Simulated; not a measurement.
# RbLuO2: response to strain, part 2 of 2

RbLuO2 is deformed so: equal xx and yy strain of +1 %. What stress and forces result, by LAPW, PAW and all-electron datasets made for the crystal?

DFT PBEsol; a database cell (COD). «Crystal datasets» are all-electron PAW datasets made for this crystal.

**5. Datasets made for this crystal**

input.yaml

```yaml
crystal:
  lattice:
    - [1.7170007932, 0.9913108701, 6.38333]
    - [-1.7170007932, 0.9913108701, 6.38333]
    - [0.0, -1.9826217402, 6.38333]
  atoms:
    - { symbol: Rb, position: [0.0, 0.0, 0.0] }
    - { symbol: Lu, position: [0.5, 0.5, 0.5] }
    - { symbol: O, position: [0.223, 0.223, 0.223] }
    - { symbol: O, position: [0.777, 0.777, 0.777] }
kpoints:
  mp_grid: { grid: [10, 10, 10] }
scf:
  occupations: { method: fermi_dirac, width: 0.03 }
hamiltonian:
  xc: pbesol
  pseudopotentials: { kind: all_electron, datasets: crystal }
output:
  forces: true
  stress: true
  eigenvalues: true
  efg: { contact_densities: true }
```

On the command line:

```console
$ dft run input.yaml --threads 1 --pin off --max-ram 4096MiB --backend cpu --events-out ev --progress --plain --runs-dir out
```

Standard output:

```text
basis.fft_grid_basis auto: the FFT boxes are laid along the combinations [[1, 0, -1], [0, 1, -1], [0, 0, 1]] of the cell's own vectors, 3.434, 3.434 and 6.684 Å long. The dense box has 24×24×45 points. Along the cell's own vectors, as sized, it would have 45×45×45, 3.52 times as many. Of the 12 symmetry operations that the crystal satisfies within crystal.symmetry.tolerance (time reversal apart; of a slab, those that keep its plane) the dense box along the cell's own vectors carries 12, and the one as laid loses 8 of those. basis.fft_grid_basis: typed keeps the cell's own vectors: state it where this run's energies or levels are differenced outside the engine with another run's, or held beside a run that keeps those vectors.
hamiltonian.pseudopotentials.datasets: crystal makes datasets for this crystal and solves the spheres of its atoms anew in each pass: cutoff 380.0 eV, the density's 1520.0 eV; for an error of 0.50 meV an atom under PBE, 2.0 meV for the cell; an energy difference from a run of another recipe may be off by several times the error for the cell, under r2SCAN by more, where some 0.1 meV an atom stays at smaller errors; O in spheres of 0.979 Å, 6 of its electrons in bands; Rb in spheres of 1.376 Å, 9 of its electrons in bands; Lu in spheres of 1.270 Å, 25 of its electrons in bands
Rb, Lu: output.efg is read without spin–orbit coupling, which moves field gradients at and beside such atoms by some per cent and up to a factor of two; PAW files take it under magnetization.noncollinear and magnetization.spin_orbit
Engine: dft
Pseudopotentials: kind: all_electron
Pseudopotential: Rb, paw, valence charge 9, recommended cutoff 380 eV (normal), Koelling and Harmon's equation, gaussian nucleus
Pseudopotential: Lu, paw, valence charge 25, recommended cutoff 380 eV (normal), Koelling and Harmon's equation, gaussian nucleus
Pseudopotential: O, paw, valence charge 6, recommended cutoff 380 eV (normal), Koelling and Harmon's equation, gaussian nucleus
Functional definition: PBEsol
  exchange = pbesol_x
  correlation = pbesol_c
Crystal: 4 atoms, lattice volume = 65.190 Å³
Basis set: ecut = 380 eV, 1113 PW (Γ), FFT grids on a1−a3, a2−a3, a3, exchange–correlation on 48×48×90 points (8 copies of the dense FFT grid, shifted against one another)
Bands: 28, of which v1, the nominal top of the filled ones, is band 23 counted from 1 (22 counted from 0)
Symmetry: 12 space group operations
Space group: R-3m (ITA 166), of the structure as read, at distance tolerance 4.0e-5 Å
k-points: 116 of 1000
Non-local potential: Rb, projectors of the file, l = 0: 2, l = 1: 2, l = 2: 2
Non-local potential: Lu, projectors of the file, l = 0: 2, l = 1: 2, l = 2: 1, l = 3: 2
Non-local potential: O, projectors of the file, l = 0: 1, l = 1: 2
PAW form: soft (Blöchl's): semilocal exchange-correlation on the pseudo side does not see the compensation charge
PAW one-centre angular grid: Rb, 110 points (default); XC on its mesh's 1897 points in the sphere
PAW one-centre angular grid: Lu, 590 points (default); XC on its mesh's 1801 points in the sphere
PAW one-centre angular grid: O, 110 points (default); XC on its mesh's 1937 points in the sphere
Initial density: superposition of atomic densities (neutral atoms: chi_scale 0, normalization atom)
Initial wavefunctions: pseudopotential atomic-orbital guess
Functional: x = pbesol(κ = 0.804, μ = 0.12345679012345678), c = pbesol(β = 0.046)
iter 1 solved again at ethr=3.48e-2 eV; its pass at ethr=1.00e-1 eV (dr2=1.60e1 eV) is discarded
SCF iter   1: F=—  HF=-481288.229002 eV  |F-HF|=—  |Δ(HF+E_count)|=         —  Δρ=1.44e-1  dr2=1.61e1  ethr=3.48e-2  ⟨swp⟩=2.1  Hψ=15564  notcnv=0
preconditioner: auto → Resta (q_TF=auto, 2.574 Å⁻¹)  ε∞=5.1  [insulator: Δε(μ)=4.299 eV  Ē_g=15.008 eV  σ=0.030 eV  W_gap=1.00  n_scr=22 (ndim 8)  ℏωp=30.5 eV  f_vac=0.000  D(μ)=0.00/eV (n_scr^D=0)  ε∞_Penn≈5.1]
iter 2 solved again at ethr=2.64e-3 eV; its pass at ethr=3.48e-2 eV (dr2=1.21e0 eV) is discarded
SCF iter   2: F=—  HF=-481284.347711 eV  |F-HF|=—  |Δ(HF+E_count)|=    3.88e0  Δρ=4.58e-2  dr2=1.23e0  ethr=2.64e-3  ⟨swp⟩=3.2  Hψ=14772  notcnv=0  defer=33
SCF iter   3: F=—  HF=-481284.033463 eV  |F-HF|=—  |Δ(HF+E_count)|=   3.14e-1  Δρ=2.41e-2  dr2=5.90e-1  ethr=2.64e-3  ⟨swp⟩=4.1  Hψ=6995  notcnv=0  defer=62
SCF iter   4: F=—  HF=-481283.928580 eV  |F-HF|=—  |Δ(HF+E_count)|=   1.05e-1  Δρ=1.24e-2  dr2=1.11e-1  ethr=1.28e-3  ⟨swp⟩=4.8  Hψ=9047  notcnv=0  defer=25
SCF iter   5: F=—  HF=-481283.851545 eV  |F-HF|=—  |Δ(HF+E_count)|=   7.70e-2  Δρ=5.11e-3  dr2=1.87e-2  ethr=2.42e-4  ⟨swp⟩=4.8  Hψ=8994  notcnv=0  defer=15
SCF iter   6: F=—  HF=-481283.851344 eV  |F-HF|=—  |Δ(HF+E_count)|=   2.01e-4  Δρ=1.20e-3  dr2=2.11e-3  ethr=4.08e-5  ⟨swp⟩=4.4  Hψ=8687  notcnv=0  defer=25
SCF iter   7: F=—  HF=-481283.851300 eV  |F-HF|=—  |Δ(HF+E_count)|=   4.36e-5  Δρ=6.43e-4  dr2=3.47e-4  ethr=4.59e-6  ⟨swp⟩=3.2  Hψ=7716  notcnv=0  defer=4
SCF iter   8: F=—  HF=-481283.851368 eV  |F-HF|=—  |Δ(HF+E_count)|=   6.82e-5  Δρ=1.47e-4  dr2=1.72e-5  ethr=7.53e-7  ⟨swp⟩=3.1  Hψ=7292  notcnv=0
SCF iter   9: F=—  HF=-481283.851372 eV  |F-HF|=—  |Δ(HF+E_count)|=   3.30e-6  Δρ=4.22e-5  dr2=1.54e-6  ethr=3.74e-8  ⟨swp⟩=3.0  Hψ=6792  notcnv=0
SCF iter  10: F=—  HF=-481283.851372 eV  |F-HF|=—  |Δ(HF+E_count)|=   5.41e-7  Δρ=1.07e-5  dr2=1.08e-7  ethr=3.35e-9  ⟨swp⟩=3.0  Hψ=7152  notcnv=0
SCF iter  11: F=—  HF=-481283.851372 eV  |F-HF|=—  |Δ(HF+E_count)|=   2.75e-8  Δρ=3.52e-6  dr2=7.92e-9  ethr=2.35e-10  ⟨swp⟩=3.0  Hψ=6904  notcnv=0
SCF iter  12: F=—  HF=-481283.851391 eV  |F-HF|=—  |Δ(HF+E_count)|=   1.86e-5  Δρ=1.06e-5  dr2=6.05e-9  ethr=1.72e-11  ⟨swp⟩=4.0  Hψ=9429  notcnv=0
SCF iter  13: F=—  HF=-481283.851392 eV  |F-HF|=—  |Δ(HF+E_count)|=   1.24e-6  Δρ=3.08e-5  dr2=5.10e-7  ethr=1.31e-11  ⟨swp⟩=4.8  Hψ=10907  notcnv=0
SCF iter  14: F=-481283.851391 eV  HF=-481283.851391 eV  |F-HF|=1.00e-7  |Δ(HF+E_count)|=   1.17e-6  Δρ=1.16e-5  dr2=6.39e-8  ethr=1.31e-11  ⟨swp⟩=5.0  Hψ=11343  notcnv=0
SCF 1 converged in 14 iterations: F = -481283.851389 eV  dr2 = 6.39e-8
  Residual-converged pass: ⟨swp⟩=2.7  Hψ=5376  notcnv=0  max |occ|·‖R‖ = 6.6e-6 eV (tolerance 6.7e-6 eV)  dr2=6.47e-8  dr2_onsite=9.05e-8  max |Δocc| = 0.0e0
SCF converged after 14 iterations
Free energy (F): -481283.851389 eV
Harris-Foulkes:  -481283.851389 eV  (|F-HF|=1.00e-7)
Internal energy: -481283.851389 eV  (E = F + TS)
E sigma→0 (E₀):  -481283.851389 eV
Past the cutoff: the bands carry plane waves up to 1.75 times it, of which those up to 1.5 times it add -0.000168 eV an atom, each by itself; the spheres take 0.000153 eV an atom off the energy for waves past 1.75 times it
By the cutoff:   a pressure is off by up to 0.006 GPa (1.2 times the spheres' own share and the shells' term, over an atom's volume, and 0.004 GPa: a bound that held against runs at twice the plane waves)
Past the cutoffs: a stress includes 0.0016 GPa for waves and charges beyond them, in addition to the slope of what the spheres take
In the spheres:  the bands' charges fall short by 2.6e-7 e at most (sound up to 1e-3)
Fermi energy:    12.882321 eV
--- Per-component energies (eV) ---
  The terms above E_closure are by the made datasets' own strengths, without shells solved beside the bands.
--- Forces (eV/Å), atoms counted from 1 ---
  atom   1  Rb     0.00000000     0.00000000     0.00000000
  atom   2  Lu     0.00000000     0.00000000     0.00000000
  atom   3  O      0.00000000    -0.00000000     0.38566354
  atom   4  O      0.00000000     0.00000000    -0.38566354
  max |Σ_I F_I| component: 1.11e-16 eV/Å
--- Stress (GPa, compression-positive) ---
       -2.400137       0.000000       0.000000
        0.000000      -2.400137      -0.000000
        0.000000      -0.000000       1.055632
  P = ⅓ Tr σ = -1.2482 GPa (-12.482 kbar)
--- PAW observables at the nuclei: V_zz in 10²¹ V/m², potentials from the cell's mean, atoms counted from 1 ---
  atom   1  Rb V_zz =   -12.881359   η = 0.0000   by run symmetry: allowed
            electrostatic potential = -5308.680187 V   contact ρ = 361414.556837 e/Å³
  atom   2  Lu V_zz =   +24.188675   η = 0.0000   by run symmetry: allowed
            electrostatic potential = -13866.067886 V   contact ρ = 6952869.554304 e/Å³
  atom   3  O  V_zz =    -0.251640   η = 0.0000   by run symmetry: allowed
            electrostatic potential = -626.146311 V   contact ρ = 2143.829260 e/Å³
  atom   4  O  V_zz =    -0.251640   η = 0.0000   by run symmetry: allowed
            electrostatic potential = -626.146311 V   contact ρ = 2143.829260 e/Å³
--- Band table (eV; the first three rows and the last of 116) ---
  k-point 0: bands = ["-41.9015", "-14.8109", "-13.0061", "-12.4349", "-12.4349", "-4.9760", "-3.9803", "1.3496", "1.9717", "1.9717", "8.1728", "8.8555", "8.8555", "9.0714", "9.0714", "9.1535", "9.3670", "9.4211", "9.4211", "9.5318", "11.1796", "11.2622", "11.2622", "14.4867", "16.2261"]
  k-point 1: bands = ["-41.8990", "-14.7839", "-12.9876", "-12.5117", "-12.4470", "-4.8696", "-4.0223", "1.3535", "1.7619", "1.9274", "8.2989", "8.8912", "8.8960", "9.0417", "9.0818", "9.1592", "9.3806", "9.4209", "9.4376", "9.5579", "10.9034", "11.1492", "11.1618", "14.9349", "16.5047"]
  k-point 2: bands = ["-41.8925", "-14.7121", "-12.9403", "-12.7020", "-12.4786", "-4.6132", "-4.1227", "1.2584", "1.3794", "1.8144", "8.4499", "8.8784", "8.9918", "9.0782", "9.1094", "9.1855", "9.4119", "9.4180", "9.5076", "9.6289", "10.3125", "10.9311", "11.0956", "15.7965", "16.5046"]
  k-point 115: bands = ["-41.9015", "-14.8188", "-12.9908", "-12.4349", "-12.4349", "-5.0966", "-3.8422", "1.2974", "1.9709", "1.9709", "8.6602", "8.8983", "8.8983", "8.9302", "9.0593", "9.0593", "9.3653", "9.4204", "9.4204", "9.5318", "10.5888", "11.1962", "11.1962", "15.3114", "16.3767"]
```

Wall time 47 s (1 thread of AMD EPYC 7R43 (Zen 3), shared host); peak memory 1.2 GiB.

Result: pressure -1.25 GPa; gap on the k mesh 3.21 eV; largest force 0.386 eV/Å; Vzz Rb1 -12.88 (η = 0.00), Lu2 24.19 (η = 0.00), O3 -0.25 (η = 0.00) (10²¹ V/m²).

**6. Side by side**

Stress (GPa, compression positive):

| method | xx | yy | zz | yz | xz | xy |
| --- | --- | --- | --- | --- | --- | --- |
| LAPW | -2.40 | -2.40 | 1.06 | 0.00 | 0.00 | 0.00 |
| PAW | -2.40 | -2.40 | 1.06 | 0.00 | 0.00 | 0.00 |
| crystal datasets | -2.40 | -2.40 | 1.06 | 0.00 | 0.00 | 0.00 |

Forces (eV/Å):

| atom | LAPW x | LAPW y | LAPW z | PAW x | PAW y | PAW z | crystal datasets x | crystal datasets y | crystal datasets z |
| --- | --- | --- | --- | --- | --- | --- | --- | --- | --- |
| Rb1 | 0.000 | 0.000 | 0.000 | 0.000 | 0.000 | 0.000 | 0.000 | 0.000 | 0.000 |
| Lu2 | 0.000 | 0.000 | 0.000 | 0.000 | 0.000 | 0.000 | 0.000 | 0.000 | 0.000 |
| O3 | 0.000 | 0.000 | 0.385 | 0.000 | 0.000 | 0.387 | 0.000 | 0.000 | 0.386 |
| O4 | 0.000 | 0.000 | -0.385 | 0.000 | 0.000 | -0.387 | 0.000 | 0.000 | -0.386 |

```
          method  pressure (GPa)  gap on the k mesh (eV)  largest force (eV/Å)  Vzz Rb1 (10²¹ V/m²)  Vzz Lu2 (10²¹ V/m²)  Vzz O3 (10²¹ V/m²)  SCF cycles, by the record's count
            LAPW           -1.25                    3.21                 0.385                    –                    –                   –                                 11
             PAW           -1.25                    3.21                 0.387               -13.05                22.92               -0.27                                  8
crystal datasets           -1.25                    3.21                 0.386               -12.88                24.19               -0.25                                 14
```

**7. Outcome**

What follows sums up all 2 parts.

| quantity | value |
| --- | --- |
| pressure | LAPW -1.25, PAW -1.25, crystal datasets -1.25 GPa |
| largest shear or deviatoric stress (LAPW) | 2.30 GPa |

What this shows: The largest part of the stress beyond the pressure is 2.30 GPa in size, in the zz component; the atoms are carried along and not relaxed. No run of the undeformed cell stands beside it, so pressure and stress hold what the given cell had before the change, as far as its symmetry allows. PAW: stress within 0.01 GPa of LAPW, forces within 2 meV/Å. Crystal datasets: stress within 0.01 GPa of LAPW, forces within 1 meV/Å. Spin-orbit coupling is left out, though the cell holds Lu; in elements this heavy it can shift bands and gaps by tenths of an eV.

The gaps are Kohn-Sham values of a semilocal functional, not quasiparticle or optical gaps. Such gaps usually fall short of the measured ones.
